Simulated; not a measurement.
# BiPbIO2: the cell at several levels of theory, part 3 of 3

Plane waves. The steps go on from the part before.

### 4 PBE-D4: cell and atoms

File input.yaml:

```yaml
crystal:
  lattice:
    - [-2.0189449185, 2.0189449185, 6.8209872361]
    - [2.0189449185, -2.0189449185, 6.8209872361]
    - [2.0189449185, 2.0189449185, -6.8209872361]
  atoms:
    - { symbol: Bi, position: [0.3359297404, 0.3359297404, 0.0] }
    - { symbol: Pb, position: [0.6588505107, 0.6588505107, 0.0] }
    - { symbol: I, position: [0.9920414824, 0.9920414824, 0.0] }
    - { symbol: O, position: [0.7565886333, 0.2565886333, 0.5] }
    - { symbol: O, position: [0.2565886333, 0.7565886333, 0.5] }
kpoints:
  mp_grid: { grid: [8, 8, 8] }
hamiltonian:
  xc: pbe
  dispersion: d4
scf:
  occupations: { method: fermi_dirac, width: 0.02 }
relax:
  f_tol: 0.005
  cell: {}
```

Started as:

```
$ dft run input.yaml --threads 4 --pin off --max-ram 5529MiB --backend cpu --events-out ev --progress --plain --runs-dir out
```

The log of the run:

```text
Warning: RAYON_NUM_THREADS=4 ignored (pool sized by the plan → 4); use --threads N
basis.fft_grid_basis auto: the FFT boxes are laid along the combinations [[1, 0, 1], [0, 1, 1], [0, 0, 1]] of the cell's own vectors, 4.038, 4.038 and 7.394 Å long. The dense box has 27×27×50 points. Along the cell's own vectors, as sized, it would have 50×50×50, 3.43 times as many. Of the 8 symmetry operations that the crystal satisfies within crystal.symmetry.tolerance (time reversal apart; of a slab, those that keep its plane) the dense box along the cell's own vectors carries 8, and the one as laid loses 6 of those. basis.fft_grid_basis: typed keeps the cell's own vectors: state it where this run's energies or levels are differenced outside the engine with another run's, or held beside a run that keeps those vectors.
Engine: dft, x86_64-unknown-linux-gnu
Pseudopotentials: kind: paw
Pseudopotential: Bi, paw, valence charge 15, recommended cutoff 420 eV (normal), Bi.paw
Pseudopotential: Pb, paw, valence charge 14, recommended cutoff 420 eV (normal), Pb.paw
Pseudopotential: I, paw, valence charge 17, recommended cutoff 420 eV (normal), I.paw
Pseudopotential: O, paw, valence charge 6, recommended cutoff 420 eV (normal), O.paw
Functional definition: PBE
  parameter kappa = 0.804
  parameter beta = 0.06672455060314922
  exchange = pbe_x(kappa = kappa, mu = beta*pi^2/3)
  correlation = pbe_c(beta = beta)
Crystal: 5 atoms, lattice volume = 111.213 Å³
Basis set: ecut = 420 eV, 2203 PW (Γ), FFT grids on a1+a3, a2+a3, a3, exchange–correlation on 54×54×100 points (8 copies of the dense FFT grid, shifted against one another)
Bands: 35, of which v1, the nominal top of the filled ones, is band 29 counted from 1 (28 counted from 0)
Symmetry: 8 space group operations
Space group: I4mm (ITA 107), of the structure as read, at distance tolerance 4.8e-5 Å
k-points: 59 of 512 (time reversal used)
Non-local potential: Bi, projectors of the file, l = 0: 2, l = 1: 2, l = 2: 2, l = 3: 2
Non-local potential: Pb, projectors of the file, l = 0: 2, l = 1: 2, l = 2: 2, l = 3: 2
Non-local potential: I, projectors of the file, l = 0: 2, l = 1: 2, l = 2: 2, l = 3: 2
Non-local potential: O, projectors of the file, l = 0: 2, l = 1: 2, l = 2: 1
PAW form: soft (Blöchl's): semilocal exchange-correlation on the pseudo side does not see the compensation charge
PAW one-centre angular grid: Bi, 590 points (default); XC on 64 Gauss nodes
PAW one-centre angular grid: Pb, 590 points (default); XC on 64 Gauss nodes
PAW one-centre angular grid: I, 590 points (default); XC on 64 Gauss nodes
PAW one-centre angular grid: O, 110 points (default); XC on 64 Gauss nodes
Initial density: superposition of atomic densities (neutral atoms: chi_scale 0, normalization atom), corrected by the library's trained network
Initial wavefunctions: pseudopotential atomic-orbital guess
Functional: x = pbe(κ = 0.804, μ = 0.2195149727645171), c = pbe(β = 0.06672455060314922)
SCF iter   1: F=—  HF=-32952.885071 eV  |F-HF|=—  |Δ(HF+E_count)|=         —  Δρ=1.48e-3  dr2=3.50e-3  ethr=1.77e-3  ⟨swp⟩=8.4  Hψ=10087  notcnv=0  defer=5
preconditioner: auto → Resta (q_TF=auto, 2.448 Å⁻¹)  ε∞=3.3  [insulator: Δε(μ)=1.741 eV  Ē_g=16.002 eV  σ=0.020 eV  W_gap=1.00  n_scr=32 (ndim 8)  ℏωp=24.4 eV  f_vac=0.007  D(μ)=0.00/eV (n_scr^D=0)  ε∞_Penn≈3.3]
SCF iter   2: F=—  HF=-32952.884651 eV  |F-HF|=—  |Δ(HF+E_count)|=   4.20e-4  Δρ=7.97e-4  dr2=1.09e-3  ethr=6.04e-6  ⟨swp⟩=2.2  Hψ=4138  notcnv=0  defer=93
SCF iter   3: F=—  HF=-32952.884807 eV  |F-HF|=—  |Δ(HF+E_count)|=   1.56e-4  Δρ=1.69e-4  dr2=2.81e-5  ethr=1.88e-6  ⟨swp⟩=2.0  Hψ=2899  notcnv=0  defer=93
SCF iter   4: F=—  HF=-32952.884783 eV  |F-HF|=—  |Δ(HF+E_count)|=   2.42e-5  Δρ=6.20e-5  dr2=4.36e-6  ethr=4.85e-8  ⟨swp⟩=2.0  Hψ=3667  notcnv=0  defer=93
SCF iter   5: F=—  HF=-32952.884785 eV  |F-HF|=—  |Δ(HF+E_count)|=   1.86e-6  Δρ=1.27e-5  dr2=2.20e-7  ethr=7.51e-9  ⟨swp⟩=2.2  Hψ=3402  notcnv=0  defer=93
SCF iter   6: F=-32952.884785 eV  HF=-32952.884785 eV  |F-HF|=3.33e-9  |Δ(HF+E_count)|=   1.34e-7  Δρ=3.38e-6  dr2=1.74e-8  ethr=1.72e-10  ⟨swp⟩=5.0  Hψ=8448  notcnv=0
SCF 1 converged in 6 iterations: F = -32952.884785 eV  dr2 = 1.74e-8
relax step   1: F+E_penalty+E_count = -32952.88478488 eV  Δ(F+E_penalty+E_count) = +0.000e0 eV  max|allowed force component| = 2.187e-2 eV/Å  Δτ_max = 0.0000 Å  P = +0.009 GPa  Ω = 111.213 Å³  (6 SCF iters, dr2 threshold 1.00e-7 eV, accepted)
Crystal: 5 atoms, lattice volume = 111.315 Å³
Initial density: handed on by an earlier stage of this run
Initial wavefunctions: those handed on with the density
iter 1 solved again at ethr=6.78e-8 eV; its pass at ethr=3.10e-3 eV (dr2=3.94e-5 eV) is discarded
SCF iter   1: F=—  HF=-32952.884679 eV  |F-HF|=—  |Δ(HF+E_count)|=         —  Δρ=2.10e-4  dr2=3.76e-5  ethr=6.78e-8  ⟨swp⟩=3.0  Hψ=10598  notcnv=0
preconditioner: auto → Resta (q_TF=auto, 2.447 Å⁻¹)  ε∞=3.3  [insulator: Δε(μ)=1.746 eV  Ē_g=15.997 eV  σ=0.020 eV  W_gap=1.00  n_scr=32 (ndim 8)  ℏωp=24.4 eV  f_vac=0.006  D(μ)=0.00/eV (n_scr^D=0)  ε∞_Penn≈3.3]
SCF iter   2: F=—  HF=-32952.884655 eV  |F-HF|=—  |Δ(HF+E_count)|=   2.41e-5  Δρ=9.20e-5  dr2=6.36e-6  ethr=6.48e-8  ⟨swp⟩=2.0  Hψ=2387  notcnv=0
SCF iter   3: F=—  HF=-32952.884646 eV  |F-HF|=—  |Δ(HF+E_count)|=   8.09e-6  Δρ=2.18e-5  dr2=5.38e-7  ethr=1.10e-8  ⟨swp⟩=2.1  Hψ=3474  notcnv=0
iter 4 did not close the SCF: its close was put off for the readings that it lacked (scf_convergence_deferred on its scf_iter line)
SCF iter   4: F=-32952.884646 eV  HF=-32952.884646 eV  |F-HF|=9.17e-10  |Δ(HF+E_count)|=   4.92e-8  Δρ=4.84e-6  dr2=2.37e-8  ethr=9.27e-10  ⟨swp⟩=2.8  Hψ=3741  notcnv=0
iter 5 did not close the SCF: its close was put off for the readings that it lacked (scf_convergence_deferred on its scf_iter line)
SCF iter   5: F=-32952.884646 eV  HF=-32952.884646 eV  |F-HF|=5.17e-10  |Δ(HF+E_count)|=   4.71e-9  Δρ=1.30e-6  dr2=1.95e-9  ethr=4.09e-11  ⟨swp⟩=2.0  Hψ=3769  notcnv=0
SCF iter   6: F=-32952.884646 eV  HF=-32952.884646 eV  |F-HF|=7.28e-12  |Δ(HF+E_count)|=   1.08e-9  Δρ=3.51e-7  dr2=1.46e-10  ethr=3.36e-12  ⟨swp⟩=2.1  Hψ=7432  notcnv=0
SCF 2 converged in 6 iterations: F = -32952.884646 eV  dr2 = 1.46e-10
relax step   2: F+E_penalty+E_count = -32952.88464647 eV  Δ(F+E_penalty+E_count) = +1.384e-4 eV  max|allowed force component| = 1.931e-2 eV/Å  Δτ_max = 0.0025 Å  P = +0.011 GPa  Ω = 111.315 Å³  energy of the carried Pulay correction = -1.524e-4 eV  (6 SCF iters, dr2 threshold 2.99e-8 eV, accepted)
Crystal: 5 atoms, lattice volume = 111.288 Å³
iter 1 solved again at ethr=1.78e-8 eV; its pass at ethr=3.10e-3 eV (dr2=1.03e-5 eV) is discarded
SCF iter   1: F=—  HF=-32952.884729 eV  |F-HF|=—  |Δ(HF+E_count)|=         —  Δρ=1.12e-4  dr2=9.92e-6  ethr=1.78e-8  ⟨swp⟩=2.4  Hψ=10356  notcnv=0
preconditioner: auto → Resta (q_TF=auto, 2.447 Å⁻¹)  ε∞=3.3  [insulator: Δε(μ)=1.745 eV  Ē_g=15.995 eV  σ=0.020 eV  W_gap=1.00  n_scr=32 (ndim 8)  ℏωp=24.4 eV  f_vac=0.006  D(μ)=0.00/eV (n_scr^D=0)  ε∞_Penn≈3.3]
SCF iter   2: F=—  HF=-32952.884708 eV  |F-HF|=—  |Δ(HF+E_count)|=   2.07e-5  Δρ=5.06e-5  dr2=1.86e-6  ethr=1.71e-8  ⟨swp⟩=2.0  Hψ=2399  notcnv=0
SCF iter   3: F=—  HF=-32952.884708 eV  |F-HF|=—  |Δ(HF+E_count)|=   2.84e-7  Δρ=1.24e-5  dr2=1.79e-7  ethr=3.21e-9  ⟨swp⟩=2.7  Hψ=3460  notcnv=0
iter 4 did not close the SCF: its close was put off for the readings that it lacked (scf_convergence_deferred on its scf_iter line)
SCF iter   4: F=-32952.884708 eV  HF=-32952.884708 eV  |F-HF|=1.46e-11  |Δ(HF+E_count)|=   1.94e-8  Δρ=2.63e-6  dr2=6.92e-9  ethr=3.09e-10  ⟨swp⟩=2.6  Hψ=3820  notcnv=0
iter 5 did not close the SCF: its close was put off for the readings that it lacked (scf_convergence_deferred on its scf_iter line)
SCF iter   5: F=-32952.884708 eV  HF=-32952.884708 eV  |F-HF|=3.20e-10  |Δ(HF+E_count)|=   1.79e-9  Δρ=7.12e-7  dr2=5.44e-10  ethr=1.19e-11  ⟨swp⟩=2.0  Hψ=3768  notcnv=0
SCF iter   6: F=-32952.884708 eV  HF=-32952.884708 eV  |F-HF|=7.28e-12  |Δ(HF+E_count)|=  4.44e-10  Δρ=1.90e-7  dr2=4.59e-11  ethr=1.00e-12  ⟨swp⟩=2.0  Hψ=6448  notcnv=0
SCF 3 converged in 6 iterations: F = -32952.884708 eV  dr2 = 4.59e-11
relax step   3: F+E_penalty+E_count = -32952.88470775 eV  Δ(F+E_penalty+E_count) = -6.128e-5 eV  max|allowed force component| = 5.390e-3 eV/Å  Δτ_max = 0.0013 Å  P = -0.010 GPa  Ω = 111.288 Å³  energy of the carried Pulay correction = -1.118e-4 eV  (6 SCF iters, dr2 threshold 2.33e-8 eV, accepted)
Crystal: 5 atoms, lattice volume = 111.285 Å³
iter 1 solved again at ethr=1.46e-9 eV; its pass at ethr=3.10e-3 eV (dr2=8.45e-7 eV) is discarded
SCF iter   1: F=—  HF=-32952.884733 eV  |F-HF|=—  |Δ(HF+E_count)|=         —  Δρ=2.42e-5  dr2=7.84e-7  ethr=1.46e-9  ⟨swp⟩=2.4  Hψ=9904  notcnv=0
preconditioner: auto → Resta (q_TF=auto, 2.448 Å⁻¹)  ε∞=3.3  [insulator: Δε(μ)=1.746 eV  Ē_g=15.996 eV  σ=0.020 eV  W_gap=1.00  n_scr=32 (ndim 8)  ℏωp=24.4 eV  f_vac=0.006  D(μ)=0.00/eV (n_scr^D=0)  ε∞_Penn≈3.3]
SCF iter   2: F=—  HF=-32952.884714 eV  |F-HF|=—  |Δ(HF+E_count)|=   1.86e-5  Δρ=1.21e-5  dr2=2.12e-7  ethr=1.35e-9  ⟨swp⟩=2.1  Hψ=3480  notcnv=0
SCF iter   3: F=—  HF=-32952.884714 eV  |F-HF|=—  |Δ(HF+E_count)|=   4.66e-8  Δρ=2.36e-6  dr2=6.96e-9  ethr=3.65e-10  ⟨swp⟩=3.0  Hψ=3828  notcnv=0
iter 4 did not close the SCF: its close was put off for the readings that it lacked (scf_convergence_deferred on its scf_iter line)
SCF iter   4: F=-32952.884714 eV  HF=-32952.884714 eV  |F-HF|=1.60e-10  |Δ(HF+E_count)|=  9.53e-10  Δρ=4.87e-7  dr2=2.89e-10  ethr=1.20e-11  ⟨swp⟩=2.6  Hψ=3321  notcnv=0
iter 5 did not close the SCF: its close was put off for the readings that it lacked (scf_convergence_deferred on its scf_iter line)
SCF iter   5: F=-32952.884714 eV  HF=-32952.884714 eV  |F-HF|=1.46e-11  |Δ(HF+E_count)|=  2.11e-10  Δρ=1.39e-7  dr2=2.35e-11  ethr=1.00e-12  ⟨swp⟩=2.4  Hψ=3330  notcnv=0
SCF iter   6: F=-32952.884714 eV  HF=-32952.884714 eV  |F-HF|=0.00e0  |Δ(HF+E_count)|=  2.18e-11  Δρ=3.54e-8  dr2=1.90e-12  ethr=1.00e-12  ⟨swp⟩=2.3  Hψ=5795  notcnv=0
SCF 4 converged in 6 iterations: F = -32952.884714 eV  dr2 = 1.90e-12
relax step   4: F+E_penalty+E_count = -32952.88471396 eV  Δ(F+E_penalty+E_count) = -6.203e-6 eV  max|allowed force component| = 6.108e-4 eV/Å  Δτ_max = 0.0004 Å  P = +0.001 GPa  Ω = 111.285 Å³  energy of the carried Pulay correction = -1.074e-4 eV  (6 SCF iters, dr2 threshold 1.82e-9 eV, accepted)
Initial wavefunctions: pseudopotential atomic-orbital guess (no wavefunctions were taken with the density)
iter 1 solved again at ethr=5.85e-8 eV; its pass at ethr=3.10e-3 eV (dr2=3.39e-5 eV) is discarded
SCF iter   1: F=—  HF=-32952.884810 eV  |F-HF|=—  |Δ(HF+E_count)|=         —  Δρ=2.82e-6  dr2=1.87e-9  ethr=5.85e-8  ⟨swp⟩=4.0  Hψ=16948  notcnv=0
eigensolver tolerance schedule: the retry pair's looser diagonalisation over-reported the residual by 18150.01 of it (diagonalisation noise at 0.52 of the residual, at the tolerance the schedule requests for it); recorded, not acted on — ethr = c·dr2/N_el stays at c = 1.0e-1
preconditioner: auto → Resta (q_TF=auto, 2.448 Å⁻¹)  ε∞=3.3  [insulator: Δε(μ)=1.745 eV  Ē_g=15.996 eV  σ=0.020 eV  W_gap=1.00  n_scr=32 (ndim 8)  ℏωp=24.4 eV  f_vac=0.006  D(μ)=0.00/eV (n_scr^D=0)  ε∞_Penn≈3.3]
SCF iter   2: F=—  HF=-32952.884790 eV  |F-HF|=—  |Δ(HF+E_count)|=   2.04e-5  Δρ=1.26e-6  dr2=3.71e-10  ethr=3.22e-12  ⟨swp⟩=3.8  Hψ=5963  notcnv=0
SCF iter   3: F=—  HF=-32952.884790 eV  |F-HF|=—  |Δ(HF+E_count)|=  3.78e-10  Δρ=6.20e-7  dr2=7.93e-11  ethr=1.00e-12  ⟨swp⟩=2.3  Hψ=3431  notcnv=0
iter 4 did not close the SCF: its close was put off for the readings that it lacked (scf_convergence_deferred on its scf_iter line)
SCF iter   4: F=-32952.884790 eV  HF=-32952.884790 eV  |F-HF|=7.28e-12  |Δ(HF+E_count)|=  1.75e-10  Δρ=6.65e-8  dr2=1.36e-12  ethr=1.00e-12  ⟨swp⟩=1.0  Hψ=2065  notcnv=0
iter 5 did not close the SCF: its close was put off for the readings that it lacked (scf_convergence_deferred on its scf_iter line)
SCF iter   5: F=-32952.884790 eV  HF=-32952.884790 eV  |F-HF|=0.00e0  |Δ(HF+E_count)|=  7.28e-12  Δρ=8.91e-9  dr2=9.64e-14  ethr=1.00e-12  ⟨swp⟩=1.0  Hψ=2065  notcnv=0
iter 6 did not close the SCF: its close was put off for the readings that it lacked (scf_convergence_deferred on its scf_iter line)
SCF iter   6: F=-32952.884790 eV  HF=-32952.884790 eV  |F-HF|=1.46e-11  |Δ(HF+E_count)|=  7.28e-12  Δρ=3.38e-9  dr2=1.06e-14  ethr=1.00e-12  ⟨swp⟩=1.0  Hψ=2065  notcnv=0
iter 7 did not close the SCF: its close was put off for the readings that it lacked (scf_convergence_deferred on its scf_iter line)
SCF iter   7: F=-32952.884790 eV  HF=-32952.884790 eV  |F-HF|=7.28e-12  |Δ(HF+E_count)|=  7.28e-12  Δρ=9.41e-10  dr2=8.98e-16  ethr=1.00e-12  ⟨swp⟩=1.0  Hψ=2065  notcnv=0
SCF iter   8: F=-32952.884790 eV  HF=-32952.884790 eV  |F-HF|=7.28e-12  |Δ(HF+E_count)|=  7.28e-12  Δρ=3.21e-10  dr2=1.21e-16  ethr=1.00e-12  ⟨swp⟩=1.7  Hψ=4540  notcnv=0
SCF 5 converged in 8 iterations: F = -32952.884790 eV  dr2 = 1.21e-16
relax step   5: F+E_penalty+E_count = -32952.88479004 eV  Δ(F+E_penalty+E_count) = -7.609e-5 eV  max|allowed force component| = 6.084e-4 eV/Å  Δτ_max = 0.0000 Å  P = +0.002 GPa  Ω = 111.285 Å³  stress off target by 6.89e-3 GPa  SCF on the basis re-selected at this cell (its energy is not comparable with the rows above)  (8 SCF iters)
basis re-selected at this cell: Δ(F+E_penalty+E_count) = -7.609e-5 eV, ΔP = +0.002 GPa vs the last step (what re-selecting the basis moved, of the pressure what is left beyond the Pulay correction that the steps carried, after the strain that the cell walked since its last selection, with what the two solves' SCF thresholds leave and, on support functions, any second-order correction that the steps lacked; it is no measure of the basis error at this ecutwfc). This SCF's stress stands 6.89e-3 GPa from its target on what of the cell is left free (relax.cell.stress_tol is 5.00e-2 GPa) and its largest allowed force component is 6.08e-4 eV/Å (relax.f_tol is 5.00e-3 eV/Å): within both
SCF converged after 8 iterations
Free energy (F): -32952.884790 eV
Harris-Foulkes:  -32952.884790 eV  (|F-HF|=7.28e-12)
Internal energy: -32952.884790 eV  (E = F + TS)
E sigma→0 (E₀):  -32952.884790 eV
Fermi energy:    9.409230 eV
--- Per-component energies (eV) ---
  E_band       = -481.111828
  E_kinetic    = 1126.949669
  E_local      = -5079.626985  (includes V_loc(G=0)·N_el)
  E_nonlocal   = 920.226993
  E_hartree    = 2126.358952
  E_xc         = -649.028753
  E_vxc        = -594.991510  (∫ρ·V_xc dr)
  E_paw        = -26199.472844  (= ΣΔE_a)
  E_vpaw       = -1106.392389  (= ΣTr[D̂ρ^β])
  E_aug_tail   = 0.004490  (compensation charges beyond the density's cutoff)
  E_ewald      = -5196.594016
  E_disp       = -1.702298  (pairwise vdW)
  E_smearing   = -0.000000  (= −TS)
  E_closure    = 0.000000  (closes the sum)
  Σ components = -32952.884790   (vs F -32952.884790, Δ=0.00e0)
--- Forces (eV/Å), atoms counted from 1 ---
  atom   1  Bi     0.00000000    -0.00000000    -0.00001249
  atom   2  Pb    -0.00000000     0.00000000    -0.00060846
  atom   3  I     -0.00000000     0.00000000    -0.00056134
  atom   4  O      0.00000000     0.00000000     0.00059112
  atom   5  O     -0.00000000     0.00000000     0.00059112
  max |Σ_I F_I| component: 5.83e-8 eV/Å
--- Stress (GPa, compression-positive) ---
       -0.000163       0.000000      -0.000000
        0.000000      -0.000163       0.000000
       -0.000000       0.000000       0.006892
  P = ⅓ Tr σ = 0.0022 GPa (0.022 kbar)
--- Relaxed structure (4 steps of the walk, 4 accepted, 1 SCFs on fresh bases) ---
  F+E_penalty+E_count = -32952.88479004 eV   max|allowed force component| = 6.084e-4 eV/Å   (the final SCF, on the basis selected at the relaxed cell)
  cell:  # Å, volume = 111.2849 Å³
    - [-2.01940410555773, 2.01940410555773, 6.822281284634477]
    - [2.01940410555773, -2.01940410555773, 6.822281284634477]
    - [2.01940410555773, 2.01940410555773, -6.822281284634477]
  atoms:
    - { symbol: Bi, position: [0.33582218147388326, 0.33582218147388326, 3.7498709727015423e-36] }
    - { symbol: Pb, position: [0.6589074081437282, 0.6589074081437282, -1.028681290393981e-34] }
    - { symbol: I, position: [0.9919496419083251, 0.9919496419083251, -2.8287950238783604e-35] }
    - { symbol: O, position: [0.7566598842870318, 0.2566598842870318, 0.5] }
    - { symbol: O, position: [0.2566598842870318, 0.7566598842870318, 0.5] }
```

Run time: 15 s. Hardware: 4 threads of Intel Xeon 6975P-C (Granite Rapids), shared host; peak memory 0.59 GiB.

Step by step:

```csv
step,energy change (meV/atom),largest force (eV/Å),pressure (GPa),volume (Å³/atom)
1,0.0,0.0219,0.01,22.243
2,0.0,0.0193,0.01,22.263
3,0.0,0.0054,-0.01,22.258
4,0.0,0.0006,0.00,22.257
5,0.0,0.0006,0.00,22.257
```

The table lists every geometry solved, with passes on a fresh basis, whose energies don't compare exactly with the rows above.

```
                       before   after   change
                a (Å)   4.038   4.039  +0.02 %
                c (Å)  13.642  13.645  +0.02 %
     volume (Å³/atom)  22.243  22.257  +0.06 %
shortest distance (Å)   2.291   2.290  -0.03 %
          space group    I4mm    I4mm     same
```

### 5 Results

What follows sums up all 3 parts.

```
       level  a (Å)   c (Å)  volume (Å³/atom)  space group  SCF geometries
  PBE-D3(BJ)  4.038  13.642            22.243         I4mm               8
r2SCAN+rVV10  4.017  13.682            22.075         I4mm               5
      PBE-D4  4.039  13.645            22.257         I4mm               5
```

In words: The first relaxation changed the volume by -3.4 % from the start. The volume runs from r2SCAN+rVV10 (least) to PBE-D4 (most), a spread of 0.8 %, or 0.3 % in length if all axes shared it alike.
